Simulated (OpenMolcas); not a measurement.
# Re⁴⁺ among point charges: CASSCF and CASPT2 levels and susceptibility

Aim: the splitting of the states of Re⁴⁺ in the field of 4 point charges, its lowest levels with spin-orbit coupling and its magnetic susceptibility.

Program: OpenMolcas 26.06. Level of theory: state-averaged CASSCF and CASPT2, spin-orbit coupling by RASSI with atomic mean-field integrals. These are calculated values, not measurements, unless marked.

## 1. The system

```
Species                           : Re⁴⁺ (rhenium, Z = 75, 71 electrons)
Basis                             : ANO-RCC-VDZP [7s6p4d2f1g], 68 functions
Scalar Hamiltonian                : DKH2, point nucleus
Inactive shells                   : 1s 2s 2p 3s 3p 3d 4s 4p 4d 4f 5s 5p
Active space                      : 3 electrons in 5 orbitals (5d)
Some configurations of this space : 5d3
Orbitals                          : optimised for each spin and parity, averaged over all roots
```

The outer shells:

5d3
```
5d [↑ ][↑ ][↑ ][  ][  ]
```

The ion sits among 4 point charges of -0.8 e arranged as a tetrahedron (Td), 2.08 Å from the ion.

Each step is its own input file, run in one work folder so that later steps find the files of earlier ones. Labels, J, g values, rates, χT and fits are worked out afterwards by a script from the matrices that RASSI stores.

## 2. One- and two-electron integrals

File a.inp:

```
&GATEWAY
Coord
1

Re 0.0 0.0 0.0
Basis=ANO-RCC-VDZP
Group=NoSym
NoMove
AngMom=0.0 0.0 0.0
AMFI
XField
4 Angstrom 0
1.200889 1.200889 1.200889 -0.800000
1.200889 -1.200889 -1.200889 -0.800000
-1.200889 1.200889 -1.200889 -0.800000
-1.200889 -1.200889 1.200889 -0.800000
&SEWARD
```

Launch:

```console
> OMP_NUM_THREADS=1 MOLCAS_MEM=1689 MOLCAS_PROJECT=a pymolcas a.inp > a.log
```

Output:

```text
Basis set label: RE.ANO-RCC...7S6P4D2F1G.

      Electronic valence basis set:
      ------------------
      Associated Effective Charge  75.000000 au
      Associated Actual Charge     75.000000 au
      Nuclear Model: Point charge

      Shell  nPrim  nBasis  Cartesian Spherical Contaminant
         s      24       7        X
         p      21       6        X
         d      15       4                 X
         f      11       2                 X
         g       4       1                 X
                  Relativistic Douglas-Kroll-Hess integrals:
                    - DKH order of Hamiltonian: 2
                    - DKH order of Properties : 0
                  Atomic mean-field integrals
```

## 3. Reference wave functions, quartets, 10 roots

File a.inp:

```
&RASSCF
FileOrb=start.orb
Symmetry=1
Spin=4
nActEl=3 0 0
Inactive=34
Ras2=5
CIRoot=10 10 1
SDav=10
CIMx=300
Iter=120 100
PrWF=0.3
OrbListing=Nothing
MaxOrb=0
>>> COPY $Project.JobIph JOB001
```

start.orb holds the contracted functions of the basis, ordered by shell, or the orbitals of the step before.

Output:

```text
Wave function specifications:
      -----------------------------

      Number of closed shell electrons          68
      Number of electrons in active shells       3
      Max number of holes in RAS1 space          0
      Max nr of electrons in RAS3 space          0
      Number of inactive orbitals               34
      Number of active orbitals                  5
      Number of secondary orbitals              29
      Spin quantum number                      1.5
      State symmetry                             1
Orbital specifications:
      -----------------------

      Symmetry species                           1
                                                 a
      Frozen orbitals                            0
      Inactive orbitals                         34
      Active orbitals                            5
      RAS1 orbitals                              0
      RAS2 orbitals                              5
      RAS3 orbitals                              0
      Secondary orbitals                        29
      Deleted orbitals                           0
      Number of basis functions                 68
      Number of CSFs                            10
      Number of root(s) required                10
      Iter CI   SX   CI       RASSCF       Energy    max ROT     max BLB   max BLB  Level Ln srch  Step   QN
          iter iter root      energy       change     param      element    value   shift minimum  type update
 Nr of preliminary CI iterations:   1
      Total energies have been shifted. Add               -16000.00 au
        1   1    7    0  -676.38678434    0.00E+00   1.90E-01*  32  42 1  2.45E-01*  0.11   0.00    SX    NO
        2   1    7    0  -676.55865522   -1.72E-01*  1.93E-02   27  56 1 -2.00E-01*  0.20   0.00    SX    NO
        3   1    6    0  -676.57006725   -1.14E-02*  2.23E-02   25  54 1  1.47E-01*  0.15   0.00    SX    NO
        4   1    6    0  -676.57538905   -5.32E-03*  1.57E-02   27  56 1 -1.09E-01*  0.19   0.00    SX    NO
        5   1    6    0  -676.57838344   -2.99E-03*  6.50E-03   25  54 1  8.36E-02*  0.16   0.57    LS   YES
        6   1    5    0  -676.58242715   -4.04E-03*  2.98E-04   25  54 1  3.51E-03*  0.17   1.04    QN   YES
        7   1    4    0  -676.58243402   -6.87E-06*  4.26E-05   34  47 1  1.17E-04*  0.17   1.01    QN   YES
        8   1    4    0  -676.58243404   -1.98E-08*  9.82E-06   32  45 1  2.18E-05   0.17   1.22    QN   YES
        9   1    2    0  -676.58243404   -7.06E-10   3.10E-07   34  35 1  9.79E-07   0.17   1.01    QN   YES
      Convergence after  9 iterations
       10   1    2    0  -676.58243404   -3.64E-11   3.10E-07   34  35 1  2.57E-07   0.17   1.01    QN   YES
      Natural orbitals and occupation numbers for root  1
      sym 1:   0.036171   0.963829   0.036171   1.000000   0.963829
      Natural orbitals and occupation numbers for root  2
      sym 1:   0.065740   0.934260   0.934260   0.065740   1.000000
      Natural orbitals and occupation numbers for root  3
      sym 1:   0.982695   0.017305   1.000000   0.017305   0.982695
::    RASSCF root number  1 Total energy: -16676.60460597
::    RASSCF root number  2 Total energy: -16676.60460597
::    RASSCF root number  3 Total energy: -16676.60460597
::    RASSCF root number  4 Total energy: -16676.59767903
::    RASSCF root number  5 Total energy: -16676.59767903
::    RASSCF root number  6 Total energy: -16676.59767903
::    RASSCF root number  7 Total energy: -16676.58927663
::    RASSCF root number  8 Total energy: -16676.54273624
::    RASSCF root number  9 Total energy: -16676.54273624
::    RASSCF root number 10 Total energy: -16676.54273624
```

## 4. Reference wave functions, doublets, 40 roots

File a.inp:

```
&RASSCF
FileOrb=start.orb
Symmetry=1
Spin=2
nActEl=3 0 0
Inactive=34
Ras2=5
CIRoot=40 40 1
SDav=40
CIMx=300
Iter=120 100
PrWF=0.3
OrbListing=Nothing
MaxOrb=0
>>> COPY $Project.JobIph JOB002
```

Output:

```text
Wave function specifications:
      -----------------------------

      Number of closed shell electrons          68
      Number of electrons in active shells       3
      Max number of holes in RAS1 space          0
      Max nr of electrons in RAS3 space          0
      Number of inactive orbitals               34
      Number of active orbitals                  5
      Number of secondary orbitals              29
      Spin quantum number                      0.5
      State symmetry                             1
Orbital specifications:
      -----------------------

      Symmetry species                           1
                                                 a
      Frozen orbitals                            0
      Inactive orbitals                         34
      Active orbitals                            5
      RAS1 orbitals                              0
      RAS2 orbitals                              5
      RAS3 orbitals                              0
      Secondary orbitals                        29
      Deleted orbitals                           0
      Number of basis functions                 68
      Number of CSFs                            40
      Number of root(s) required                40
      Iter CI   SX   CI       RASSCF       Energy    max ROT     max BLB   max BLB  Level Ln srch  Step   QN
          iter iter root      energy       change     param      element    value   shift minimum  type update
 Nr of preliminary CI iterations:   1
      Total energies have been shifted. Add               -16000.00 au
        1   1    5    0  -676.49567726    0.00E+00  -8.36E-03   39  52 1 -6.54E-03*  0.17   0.00    SX    NO
        2   1    5    0  -676.49605477   -3.78E-04*  4.53E-04   32  45 1 -4.89E-03*  0.17   0.00    SX    NO
        3   1    5    0  -676.49606467   -9.90E-06*  5.27E-04   30  54 1 -3.55E-03*  0.17   0.00    SX    NO
        4   1    5    0  -676.49606782   -3.14E-06*  3.26E-04   30  54 1  2.67E-03*  0.17   0.00    SX    NO
        5   1    5    0  -676.49606957   -1.76E-06*  1.41E-04   30  54 1 -2.06E-03*  0.17   0.57    LS   YES
        6   1    4    0  -676.49607205   -2.48E-06* -8.17E-06   32  42 1  3.28E-05   0.17   1.00    QN   YES
        7   1    3    0  -676.49607206   -1.86E-09  -2.31E-06   32  42 1  6.69E-06   0.17   1.25    QN   YES
      Convergence after  7 iterations
        8   1    3    0  -676.49607206   -9.46E-11  -2.31E-06   32  45 1  6.58E-08   0.17   1.25    QN   YES
      Natural orbitals and occupation numbers for root  1
      sym 1:   0.234148   0.160876   1.521153   0.874612   0.209211
      Natural orbitals and occupation numbers for root  2
      sym 1:   0.874612   0.168675   1.521153   0.241948   0.193612
      Natural orbitals and occupation numbers for root  3
      sym 1:   0.627757   0.394526   0.961391   0.594675   0.421651
::    RASSCF root number  1 Total energy: -16676.54391016
::    RASSCF root number  2 Total energy: -16676.54391016
::    RASSCF root number  3 Total energy: -16676.54073537
::    RASSCF root number  4 Total energy: -16676.54073537
::    RASSCF root number  5 Total energy: -16676.54073537
::    RASSCF root number  6 Total energy: -16676.53966000
::    RASSCF root number  7 Total energy: -16676.53966000
::    RASSCF root number  8 Total energy: -16676.53966000
::    RASSCF root number  9 Total energy: -16676.53649551
::    RASSCF root number 10 Total energy: -16676.52326292
::    RASSCF root number 11 Total energy: -16676.52326292
::    RASSCF root number 12 Total energy: -16676.52326292
::    RASSCF root number 13 Total energy: -16676.52039269
::    RASSCF root number 14 Total energy: -16676.52039269
::    RASSCF root number 15 Total energy: -16676.52039269
::    RASSCF root number 16 Total energy: -16676.52004341
::    RASSCF root number 17 Total energy: -16676.52004341
::    RASSCF root number 18 Total energy: -16676.52004341
::    RASSCF root number 19 Total energy: -16676.51785164
::    RASSCF root number 20 Total energy: -16676.51785164
::    RASSCF root number 21 Total energy: -16676.51321182
::    RASSCF root number 22 Total energy: -16676.51321182
::    RASSCF root number 23 Total energy: -16676.51321182
::    RASSCF root number 24 Total energy: -16676.51028558
::    RASSCF root number 25 Total energy: -16676.51028558
::    RASSCF root number 26 Total energy: -16676.50909303
::    RASSCF root number 27 Total energy: -16676.50909303
::    RASSCF root number 28 Total energy: -16676.50909303
::    RASSCF root number 29 Total energy: -16676.46392881
::    RASSCF root number 30 Total energy: -16676.46392881
```

## 5. State interaction with spin-orbit coupling

File a.inp:

```
&RASSI
NrOfJobIphs=2 10 40
1 2 3 4 5 6 7 8 9 10
1 2 3 4 5 6 7 8 9 10 11 12 13 14 15 16 17 18 19 20 21 22 23 24 25 26 27
28 29 30 31 32 33 34 35 36 37 38 39 40
IphNames
JOB001
JOB002
EJob
SpinOrbit
DIPRint=1.0
SOCoupling=1000.0
Subsets=2
Property=9
'ANGMOM' 1 'ANGMOM' 2 'ANGMOM' 3 'MLTPL  1' 1 'MLTPL  1' 2 'MLTPL  1' 3
'AMFI' 1 'AMFI' 2 'AMFI' 3
SOProperty=3
'ANGMOM' 1 'ANGMOM' 2 'ANGMOM' 3
```

Output:

```text
SPIN-FREE ENERGIES:
  (Shifted by EMIN (a.u.) =     -16676.6046059694)

 SF State       Relative EMIN(au)   Rel lowest level(eV)    D:o, cm**(-1)      L_eff

     1             0.0000000000        0.0000000000              0.0000         3.0
     2             0.0000000000        0.0000000000              0.0000         3.0
     3             0.0000000000        0.0000000000              0.0000         3.0
     4             0.0069269396        0.1884916297           1520.2875         3.0
     5             0.0069269396        0.1884916297           1520.2875         3.0
     6             0.0069269396        0.1884916297           1520.2875         3.0
     7             0.0153293345        0.4171324407           3364.4000         3.0
    11             0.0606958127        1.6516172028          13321.1911         4.0
    12             0.0606958127        1.6516172028          13321.1911         4.0
    10             0.0618697256        1.6835610014          13578.8352         1.0
     8             0.0618697256        1.6835610014          13578.8352         1.0
     9             0.0618697256        1.6835610014          13578.8352         1.0
    13             0.0638705986        1.7380075272          14017.9761         4.0
    14             0.0638705986        1.7380075272          14017.9761         4.0
    15             0.0638705986        1.7380075272          14017.9761         4.0
    16             0.0649459719        1.7672699263          14253.9932         4.1
    17             0.0649459719        1.7672699263          14253.9932         4.1
    18             0.0649459719        1.7672699263          14253.9932         4.1
    19             0.0681104642        1.8533801491          14948.5190         4.0
    20             0.0813430478        2.2134570929          17852.7354         2.9
    21             0.0813430478        2.2134570929          17852.7354         2.9
    22             0.0813430478        2.2134570929          17852.7354         2.9
    23             0.0842132780        2.2915600341          18482.6781         4.9
    24             0.0842132780        2.2915600341          18482.6781         4.9
    25             0.0842132780        2.2915600341          18482.6781         4.9
    26             0.0845625559        2.3010643715          18559.3358         4.7
    27             0.0845625559        2.3010643715          18559.3358         4.7
    28             0.0845625559        2.3010643715          18559.3358         4.7
    29             0.0867543273        2.3607055079          19040.3740         4.9
    30             0.0867543273        2.3607055079          19040.3740         4.9
    31             0.0913941479        2.4869614591          20058.6969         4.0
    32             0.0913941479        2.4869614591          20058.6969         4.0
    33             0.0913941479        2.4869614591          20058.6969         4.0
    34             0.0943203919        2.5665886141          20700.9332         2.2
    35             0.0943203919        2.5665886141          20700.9332         2.2
    36             0.0955129420        2.5990395560          20962.6677         2.6
    37             0.0955129420        2.5990395560          20962.6677         2.6
    38             0.0955129420        2.5990395560          20962.6677         2.6
    39             0.1406771589        3.8280205066          30875.0676         3.0
    40             0.1406771589        3.8280205066          30875.0676         3.0
Eigenvalues of complex Hamiltonian:
   -----------------------------------
  (Shifted by EMIN (a.u.) =     -16676.6046059694)

 SO State       Relative EMIN(au)   Rel lowest level(eV)    D:o, cm**(-1)     J-value

     1            -0.0474486542        0.0000000001              0.0000         1.4
     2            -0.0474486542        0.0000000000              0.0000         0.9
     3            -0.0474486542        0.0000000001              0.0000         1.4
     4            -0.0474486542        0.0000000000              0.0000         0.9
     5            -0.0250982928        0.6081843164           4905.3373         2.0
     6            -0.0250982928        0.6081843164           4905.3373         2.0
     7            -0.0213812936        0.7093290182           5721.1244         1.5
     8            -0.0213812936        0.7093290183           5721.1244         2.4
     9            -0.0213812936        0.7093290183           5721.1244         2.4
    10            -0.0213812936        0.7093290182           5721.1244         1.5
    11            -0.0014716658        1.2510975890          10090.7826         2.8
    12            -0.0014716658        1.2510975890          10090.7826         2.8
    13            -0.0013044291        1.2556483324          10127.4868         2.5
    14            -0.0013044291        1.2556483325          10127.4868         3.0
    15            -0.0013044291        1.2556483324          10127.4868         2.5
    16            -0.0013044291        1.2556483325          10127.4868         3.0
    17            -0.0004525404        1.2788294038          10314.4547         2.8
    18            -0.0004525404        1.2788294038          10314.4547         2.8
    19             0.0120589338        1.6192839614          13060.4059         3.6
    20             0.0120589338        1.6192839614          13060.4059         3.6
    21             0.0132059379        1.6504955336          13312.1442         2.9
    22             0.0132059379        1.6504955337          13312.1442         3.9
    23             0.0132059379        1.6504955337          13312.1442         3.9
    24             0.0132059379        1.6504955336          13312.1442         2.9
    25             0.0181113816        1.7839794555          14388.7647         3.3
    26             0.0181113816        1.7839794556          14388.7647         3.8
    27             0.0181113816        1.7839794555          14388.7647         3.2
    28             0.0181113816        1.7839794556          14388.7647         3.8
    29             0.0238274760        1.9395223097          15643.3024         1.6
    30             0.0238274760        1.9395223098          15643.3024         1.4
    31             0.0238274760        1.9395223098          15643.3024         1.4
    32             0.0238274760        1.9395223097          15643.3024         1.6
    33             0.0325554125        2.1770215586          17558.8630         0.6
    34             0.0325554125        2.1770215586          17558.8630         0.6
    35             0.0514425765        2.6909674732          21704.1164         2.9
    36             0.0514425765        2.6909674732          21704.1164         2.8
    37             0.0514425765        2.6909674733          21704.1164         3.1
    38             0.0514425765        2.6909674733          21704.1164         3.2
    39             0.0522135246        2.7119460413          21873.3200         2.8
    40             0.0522135246        2.7119460413          21873.3200         2.8
    41             0.0538037863        2.7552192673          22222.3421         3.1
Weights of the five most important spin-orbit-free states for each spin-orbit state.

 SO State  Total energy (au)           Spin-free states, spin, and weights
 -------------------------------------------------------------------------------------------------------
    1        -0.047449       3 1.5  0.1853    1 1.5  0.1470    2 1.5  0.1441    5 1.5  0.1224    4 1.5  0.1026
    2        -0.047449       2 1.5  0.1846    1 1.5  0.1625    3 1.5  0.1293    6 1.5  0.1164    4 1.5  0.1098
    3        -0.047449       3 1.5  0.1882    1 1.5  0.1551    2 1.5  0.1332    5 1.5  0.1180    4 1.5  0.1069
    4        -0.047449       2 1.5  0.1733    1 1.5  0.1706    3 1.5  0.1325    6 1.5  0.1171    4 1.5  0.1135
    5        -0.025098       3 1.5  0.2410    1 1.5  0.2410    2 1.5  0.2410    6 1.5  0.0790    4 1.5  0.0790
    6        -0.025098       3 1.5  0.2410    1 1.5  0.2410    2 1.5  0.2410    6 1.5  0.0790    4 1.5  0.0790
    7        -0.021381       5 1.5  0.2184    7 1.5  0.1560    6 1.5  0.1473    2 1.5  0.1365    4 1.5  0.1066
    8        -0.021381       4 1.5  0.2082    6 1.5  0.1676    7 1.5  0.1560    3 1.5  0.1321    1 1.5  0.1128
    9        -0.021381       4 1.5  0.2081    6 1.5  0.1669    7 1.5  0.1560    3 1.5  0.1316    1 1.5  0.1127
   10        -0.021381       5 1.5  0.2176    7 1.5  0.1560    6 1.5  0.1480    2 1.5  0.1360    4 1.5  0.1067
   11        -0.001472       6 1.5  0.2225    4 1.5  0.2225    5 1.5  0.2225    3 1.5  0.0737    1 1.5  0.0737
   12        -0.001472       6 1.5  0.2225    4 1.5  0.2225    5 1.5  0.2225    3 1.5  0.0737    1 1.5  0.0737
```

These steps: 16 s of run time, 1 thread of Intel Xeon Platinum 8488C (Sapphire Rapids), shared host.

States without spin-orbit coupling:

```tsv
state	degeneracy	E (cm-1)	free-ion L (%)
4T1	3	0	F (100)
4T2	3	1520	F (100)
4A2	1	3364	F (100)
2E	2	13321	G (79)
4T1	3	13579	P (100)
2T2	3	14018	G (97)
2T1	3	14254	G (89)
2A1	1	14949	G (100)
2T1	3	17853	P (66)
2T1	3	18483	H (93)
2T2	3	18559	H (85)
2E	2	19040	H (86)
2T1	3	20059	H (63)
2E	2	20701	D (92)
2T2	3	20963	D (84)
2T1	3	30875	F (99)
2T2	3	30957	F (99)
2A2	1	31313	F (100)
2T2	3	48374	D (99)
2E	2	48624	D (100)
```

With spin-orbit coupling:

```
E (cm-1)  Degeneracy  Label  2S+1               g
     0.0           4     Γ8     4                
    4905           2     Γ7     4  1.94 1.94 1.94
    5721           4     Γ8     4                
   10091           2     Γ7     4  3.79 3.79 3.79
   10127           4     Γ8     4                
   10314           2     Γ6     4  2.37 2.37 2.37
   13060           2     Γ6     4  4.15 4.15 4.15
   13312           4     Γ8     4                
   14389           4     Γ8     4                
   15643           4     Γ8     4                
   17559           2     Γ6     4  2.17 2.17 2.17
   21704           4     Γ8     2                
   21873           2     Γ7     2  2.78 2.78 2.78
   22222           2     Γ6     2  0.15 0.15 0.15
   22832           4     Γ8     2                
   23202           2     Γ6     2  1.84 1.84 1.84
   23849           4     Γ8     2                
   24425           2     Γ7     4  2.60 2.60 2.60
   24465           4     Γ8     4                
   27868           4     Γ8     2                
   29209           2     Γ6     2  1.20 1.20 1.20
   30584           4     Γ8     2                
   30687           2     Γ6     2  3.88 3.88 3.88
   31184           2     Γ7     2  3.89 3.89 3.89
```

Principal g values are given for doublets only; a zero marks a field direction without first-order Zeeman splitting.

Powder χT (cm³ K/mol): 0.10 at 2 K, 0.10 at 5 K, 0.10 at 10 K, 0.10 at 20 K, 0.10 at 50 K, 0.10 at 100 K, 0.11 at 150 K, 0.11 at 200 K, 0.12 at 250 K, 0.12 at 300 K.

A ligand-field fit to the states below 45000 cm-1 gives 10Dq = -1880 cm-1, B = 821 cm-1 and C = 3368 cm-1 (C/B = 4.10), with a deviation of 27 cm-1.

[end of part 1 of 2]
